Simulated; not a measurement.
# BH6NSiZn: a spread of methods and bases

Aim: run BH6NSiZn under a spread of inputs, and see what each costs and gives.

Computed with an electronic-structure code, Gaussian basis. Level: the settings change from run to run.

## Step 1: The molecule

The structure was relaxed beforehand with PBE0-D4 in a triple-zeta def2 set.

10 atoms, charge 0, spin multiplicity 1.

Atoms are counted from 1 here; the program's logs count them from 0.

Bond lengths: N1–B2 1.390 Å, N1–H5 1.006 Å, N1–H6 1.007 Å, B2–Si3 2.021 Å, B2–H10 1.200 Å, Si3–H7 1.490 Å, Si3–H8 1.494 Å, Si3–H9 1.496 Å. Angles: B2–N1–H5 123.7°, B2–N1–H6 123.0°, H5–N1–H6 113.3°, N1–B2–Si3 121.0°, N1–B2–H10 117.4°, Si3–B2–H10 121.4°, B2–Si3–H7 113.0°, B2–Si3–H8 112.4°, B2–Si3–H9 109.7°, H7–Si3–H8 107.7°, H7–Si3–H9 106.9°, H8–Si3–H9 106.7°.

## Step 2: LC-wPBE/def2-SVP

This run has charge +1, multiplicity 2, a point charge of 0.50 e beside it, high accuracy.

The input, in.yaml:

```yaml
crystal:
  periodic: [false, false, false]
  atoms:
    - {symbol: N, position_ang: [-1.075216, 1.223835, -0.382705]}
    - {symbol: B, position_ang: [0.171196, 0.760955, 0.022001]}
    - {symbol: Si, position_ang: [0.387328, -1.081901, 0.822447]}
    - {symbol: Zn, position_ang: [1.332573, -0.569691, -2.507712]}
    - {symbol: H, position_ang: [-1.909537, 0.660958, -0.376676]}
    - {symbol: H, position_ang: [-1.226250, 2.155220, -0.734328]}
    - {symbol: H, position_ang: [1.725365, -1.680354, 0.555576]}
    - {symbol: H, position_ang: [-0.645259, -2.042277, 0.329299]}
    - {symbol: H, position_ang: [0.232078, -1.008135, 2.308057]}
    - {symbol: H, position_ang: [1.091023, 1.530391, -0.033060]}
basis:
  gaussian: {orbitals: def2-SVP, point_charges: [{charge: 0.50, position_ang: [5.771, 0.193, -0.683]}]}
total_charge: 1
magnetization: {spin_polarized: true, initial_magnetization: 1}
hamiltonian: {xc: {name: LC-wPBE}}
accuracy: high
output: {forces: true}
```

Run with:

```bash
dft run in.yaml --threads 4 --pin off --events-out ev --progress --plain --max-ram 10444MiB
```

The program printed (excerpt; [...] marks lines left out):

```text
Functional definition: LC-wPBE
  name "LC-wPBE"
  cite "Vydrov & Scuseria, J. Chem. Phys. 125, 234109 (2006) doi:10.1063/1.2409292"
  cite "Heyd & Scuseria, J. Chem. Phys. 120, 7274 (2004) doi:10.1063/1.1668634"
  cite "Ernzerhof & Perdew, J. Chem. Phys. 109, 3313 (1998) doi:10.1063/1.476928"
  cite "Perdew, Burke & Ernzerhof, Phys. Rev. Lett. 77, 3865 (1996) doi:10.1103/PhysRevLett.77.3865"
  parent pbe
[...]
2326 factors; integrals over basis functions are off by at most 5.4e-8 eV
608 factors; integrals over basis functions are off by at most 2.3e-9 eV
[...]
mean field -58530.59728580 eV, -2150.9597767893 hartree, gradient 8.2e-8 eV, S^2 0.752412; 0 other end points of the search recorded, 0 dependent functions left out
[...]
reference -58530.59728580 eV, -2150.9597767893 hartree; 31, 30 occupied and 76, 77 virtual orbitals, 2326 factors
Total energy: -58530.59728580 eV, -2150.9597767893 hartree
Atom 0 at    -1.075216     1.223835    -0.382705 Å, force     0.835712    -0.485980    -0.258224 eV/Å
Atom 1 at     0.171196     0.760955     0.022001 Å, force    -0.374483     0.092049    -0.176838 eV/Å
Atom 2 at     0.387328    -1.081901     0.822447 Å, force    -0.344695    -0.375491     0.361224 eV/Å
Atom 3 at     1.332573    -0.569691    -2.507712 Å, force    -0.422863     0.068228     0.492530 eV/Å
Atom 4 at    -1.909537     0.660958    -0.376676 Å, force    -0.420839    -0.203338     0.091699 eV/Å
Atom 5 at    -1.226250     2.155220    -0.734328 Å, force    -0.112586     0.502647     0.055142 eV/Å
Atom 6 at     1.725365    -1.680354     0.555576 Å, force     0.203201    -0.028968    -0.230444 eV/Å
Atom 7 at    -0.645259    -2.042277     0.329299 Å, force     0.069522     0.026059    -0.150041 eV/Å
Atom 8 at     0.232078    -1.008135     2.308057 Å, force     0.099829     0.145809    -0.149761 eV/Å
Atom 9 at     1.091023     1.530391    -0.033060 Å, force     0.242712     0.225600    -0.135296 eV/Å
Dipole moment:    -0.111023     0.167200    -1.113139 e Å
```

Wall time 9 s (4 threads of Arm Neoverse V1, shared host); peak memory 0.52 GiB.

Largest force 1.001 eV/Å, ⟨S²⟩ 0.752.

## Step 3: revPBE/def2-TZVPD

Options: coordinates scaled by 0.96.

The input, in.yaml:

```yaml
crystal:
  periodic: [false, false, false]
  atoms:
    - {symbol: N, position_ang: [-1.032208, 1.174882, -0.367397]}
    - {symbol: B, position_ang: [0.164348, 0.730516, 0.021121]}
    - {symbol: Si, position_ang: [0.371835, -1.038625, 0.789550]}
    - {symbol: Zn, position_ang: [1.279270, -0.546904, -2.407404]}
    - {symbol: H, position_ang: [-1.833156, 0.634520, -0.361608]}
    - {symbol: H, position_ang: [-1.177200, 2.069012, -0.704955]}
    - {symbol: H, position_ang: [1.656351, -1.613140, 0.533353]}
    - {symbol: H, position_ang: [-0.619449, -1.960586, 0.316127]}
    - {symbol: H, position_ang: [0.222795, -0.967809, 2.215734]}
    - {symbol: H, position_ang: [1.047382, 1.469175, -0.031738]}
basis:
  gaussian: {orbitals: def2-TZVPD}
hamiltonian: {xc: {name: revPBE}}
output: {forces: true}
```

The command is unchanged.

The program printed (excerpt; [...] marks lines left out):

```text
Functional definition: revPBE
  name "revPBE"
  cite "Zhang & Yang, Phys. Rev. Lett. 80, 890 (1998) doi:10.1103/PhysRevLett.80.890"
  cite "Perdew, Burke & Ernzerhof, Phys. Rev. Lett. 77, 3865 (1996) doi:10.1103/PhysRevLett.77.3865"
[...]
1389 factors; their error is unknown
[...]
mean field -58557.27591366 eV, -2151.9401982797 hartree, gradient 1.8e-5 eV, S^2 0.000000; 0 other end points of the search recorded, 0 dependent functions left out
[...]
reference -58557.27598988 eV, -2151.9402010807 hartree; 31, 31 occupied and 191, 191 virtual orbitals, 1389 factors
Total energy: -58557.27598988 eV, -2151.9402010807 hartree
Atom 0 at    -1.032208     1.174882    -0.367397 Å, force    -0.689854     0.342144    -0.138465 eV/Å
Atom 1 at     0.164348     0.730516     0.021121 Å, force     1.874315    -0.820730     0.510542 eV/Å
Atom 2 at     0.371835    -1.038625     0.789550 Å, force     0.085126     0.050970    -0.069656 eV/Å
Atom 3 at     1.279270    -0.546904    -2.407404 Å, force     0.068399    -0.029816    -0.142049 eV/Å
Atom 4 at    -1.833156     0.634520    -0.361608 Å, force    -2.161257    -1.375121    -0.011120 eV/Å
Atom 5 at    -1.177200     2.069012    -0.704955 Å, force    -0.452788     2.365557    -0.893426 eV/Å
Atom 6 at     1.656351    -1.613140     0.533353 Å, force     1.259839    -0.600705    -0.202695 eV/Å
Atom 7 at    -0.619449    -1.960586     0.316127 Å, force    -0.968401    -0.917045    -0.429705 eV/Å
Atom 8 at     0.222795    -0.967809     2.215734 Å, force    -0.144544     0.052692     1.403831 eV/Å
Atom 9 at     1.047382     1.469175    -0.031738 Å, force     1.129164     0.932055    -0.027257 eV/Å
Dipole moment:    -0.370429     0.303482    -0.181328 e Å
```

Run time: 3.6 s. Hardware: 4 threads of Arm Neoverse V1, shared host; peak memory 0.3 GiB.

Largest force 2.569 eV/Å, dipole 2.46 D.

## Step 4: B97/def2-mTZVP

The input, in.yaml:

```yaml
crystal:
  periodic: [false, false, false]
  atoms:
    - {symbol: N, position_ang: [-1.075216, 1.223835, -0.382705]}
    - {symbol: B, position_ang: [0.171196, 0.760955, 0.022001]}
    - {symbol: Si, position_ang: [0.387328, -1.081901, 0.822447]}
    - {symbol: Zn, position_ang: [1.332573, -0.569691, -2.507712]}
    - {symbol: H, position_ang: [-1.909537, 0.660958, -0.376676]}
    - {symbol: H, position_ang: [-1.226250, 2.155220, -0.734328]}
    - {symbol: H, position_ang: [1.725365, -1.680354, 0.555576]}
    - {symbol: H, position_ang: [-0.645259, -2.042277, 0.329299]}
    - {symbol: H, position_ang: [0.232078, -1.008135, 2.308057]}
    - {symbol: H, position_ang: [1.091023, 1.530391, -0.033060]}
basis:
  gaussian: {orbitals: def2-mTZVP}
hamiltonian: {xc: {name: B97}}
output: {forces: true}
```

Launched as before.

The program printed:

```text
Functional definition: B97
  name "B97"
  cite "Becke, J. Chem. Phys. 107, 8554 (1997) doi:10.1063/1.475007"
  parameter cx = 0.1943
  parameter cx0 = 0.8094
  parameter cx1 = 0.5073
  parameter cx2 = 0.7481
  parameter css0 = 0.1737
  parameter css1 = 2.3487
  parameter css2 = -2.4868
  parameter cos0 = 0.9454
  parameter cos1 = 0.7471
  parameter cos2 = -4.5961
  exchange = spin_sum(e_x_unif_s*poly(b97_u_x, cx0, cx1, cx2)) + cx*exact_x
  correlation = spin_sum(e_c_pw_same_spin*poly(b97_u_same, css0, css1, css2))
      + integral(e_c_pw_opposite_spin*poly(b97_u_opposite, cos0, cos1, cos2))
1094 factors; integrals over basis functions are off by at most 9.4e-4 eV
mean field evaluation 1: about -58545.9521 eV, gradient 7.1e1 eV
mean field evaluation 2: about -58492.6348 eV, gradient 1.4e2 eV
mean field evaluation 4: about -58558.0617 eV, gradient 1.2e1 eV
mean field evaluation 8: about -58558.5455 eV, gradient 5.9e-1 eV
mean field evaluation 16: about -58558.5459 eV, gradient 1.6e-4 eV
mean field -58558.54588645 eV, -2151.9868689191 hartree, gradient 3.2e-5 eV, S^2 0.000000; 0 other end points of the search recorded, 0 dependent functions left out
the calculation of the forces begins
reference -58558.54591675 eV, -2151.9868700325 hartree; 31, 31 occupied and 80, 80 virtual orbitals, 1094 factors
Total energy: -58558.54591675 eV, -2151.9868700325 hartree
Atom 0 at    -1.075216     1.223835    -0.382705 Å, force     0.004519     0.011390     0.023328 eV/Å
Atom 1 at     0.171196     0.760955     0.022001 Å, force     0.269266     0.036486     0.032066 eV/Å
Atom 2 at     0.387328    -1.081901     0.822447 Å, force     0.025958    -0.088512     0.106723 eV/Å
Atom 3 at     1.332573    -0.569691    -2.507712 Å, force     0.046273    -0.018472    -0.121614 eV/Å
Atom 4 at    -1.909537     0.660958    -0.376676 Å, force    -0.208537    -0.068369    -0.019464 eV/Å
Atom 5 at    -1.226250     2.155220    -0.734328 Å, force    -0.078490     0.190505    -0.077499 eV/Å
Atom 6 at     1.725365    -1.680354     0.555576 Å, force    -0.004122    -0.014745     0.017254 eV/Å
Atom 7 at    -0.645259    -2.042277     0.329299 Å, force    -0.006355    -0.014686     0.005220 eV/Å
Atom 8 at     0.232078    -1.008135     2.308057 Å, force    -0.000762    -0.019971     0.016574 eV/Å
Atom 9 at     1.091023     1.530391    -0.033060 Å, force    -0.047750    -0.013625     0.017411 eV/Å
Dipole moment:    -0.365472     0.298094    -0.213110 e Å
```

Run time: 3.7 s. Hardware: 4 threads of Arm Neoverse V1, shared host; peak memory 0.29 GiB.

Largest force 0.274 eV/Å, dipole 2.49 D.

## Step 5: LC-wPBE/def2-SVP

Options: charge -1, multiplicity 2.

in.yaml, as its differences from that of step 4:

```diff
@@ -14,4 +14,6 @@
 basis:
-  gaussian: {orbitals: def2-mTZVP}
-hamiltonian: {xc: {name: B97}}
+  gaussian: {orbitals: def2-SVP}
+total_charge: -1
+magnetization: {spin_polarized: true, initial_magnetization: 1}
+hamiltonian: {xc: {name: LC-wPBE}}
 output: {forces: true}
```

Launched as before.

The program printed (excerpt; [...] marks lines left out):

```text
Functional definition: LC-wPBE
  name "LC-wPBE"
  cite "Vydrov & Scuseria, J. Chem. Phys. 125, 234109 (2006) doi:10.1063/1.2409292"
  cite "Heyd & Scuseria, J. Chem. Phys. 120, 7274 (2004) doi:10.1063/1.1668634"
  cite "Ernzerhof & Perdew, J. Chem. Phys. 109, 3313 (1998) doi:10.1063/1.476928"
  cite "Perdew, Burke & Ernzerhof, Phys. Rev. Lett. 77, 3865 (1996) doi:10.1103/PhysRevLett.77.3865"
  parent pbe
[...]
1228 factors; their error is unknown
360 factors; integrals over basis functions are off by at most 1.5e-4 eV
[...]
mean field -58539.39097461 eV, -2151.2829388926 hartree, gradient 4.8e-5 eV, S^2 0.756781; 0 other end points of the search recorded, 0 dependent functions left out
[...]
reference -58539.39097462 eV, -2151.2829388929 hartree; 32, 31 occupied and 75, 76 virtual orbitals, 1228 factors
Total energy: -58539.39097462 eV, -2151.2829388929 hartree
Atom 0 at    -1.075216     1.223835    -0.382705 Å, force    -2.509962     1.141927    -0.465039 eV/Å
Atom 1 at     0.171196     0.760955     0.022001 Å, force     2.289599    -2.292124    -0.076416 eV/Å
Atom 2 at     0.387328    -1.081901     0.822447 Å, force     0.050579     1.957538    -0.903201 eV/Å
Atom 3 at     1.332573    -0.569691    -2.507712 Å, force    -0.203769     0.147679     0.473876 eV/Å
Atom 4 at    -1.909537     0.660958    -0.376676 Å, force    -0.089663    -0.053962    -0.018373 eV/Å
Atom 5 at    -1.226250     2.155220    -0.734328 Å, force    -0.010789     0.049666    -0.124923 eV/Å
Atom 6 at     1.725365    -1.680354     0.555576 Å, force     0.270487    -0.312533     0.202786 eV/Å
Atom 7 at    -0.645259    -2.042277     0.329299 Å, force    -0.200719    -0.343407     0.083142 eV/Å
Atom 8 at     0.232078    -1.008135     2.308057 Å, force    -0.030497    -0.655636     0.642595 eV/Å
Atom 9 at     1.091023     1.530391    -0.033060 Å, force     0.434734     0.360852     0.185553 eV/Å
Dipole moment:    -0.350325     0.140261    -0.393534 e Å
```

Wall time 2.9 s (4 threads of Arm Neoverse V1, shared host).

Largest force 3.241 eV/Å, ⟨S²⟩ 0.757.

(Part 1 of 2 ends here.)
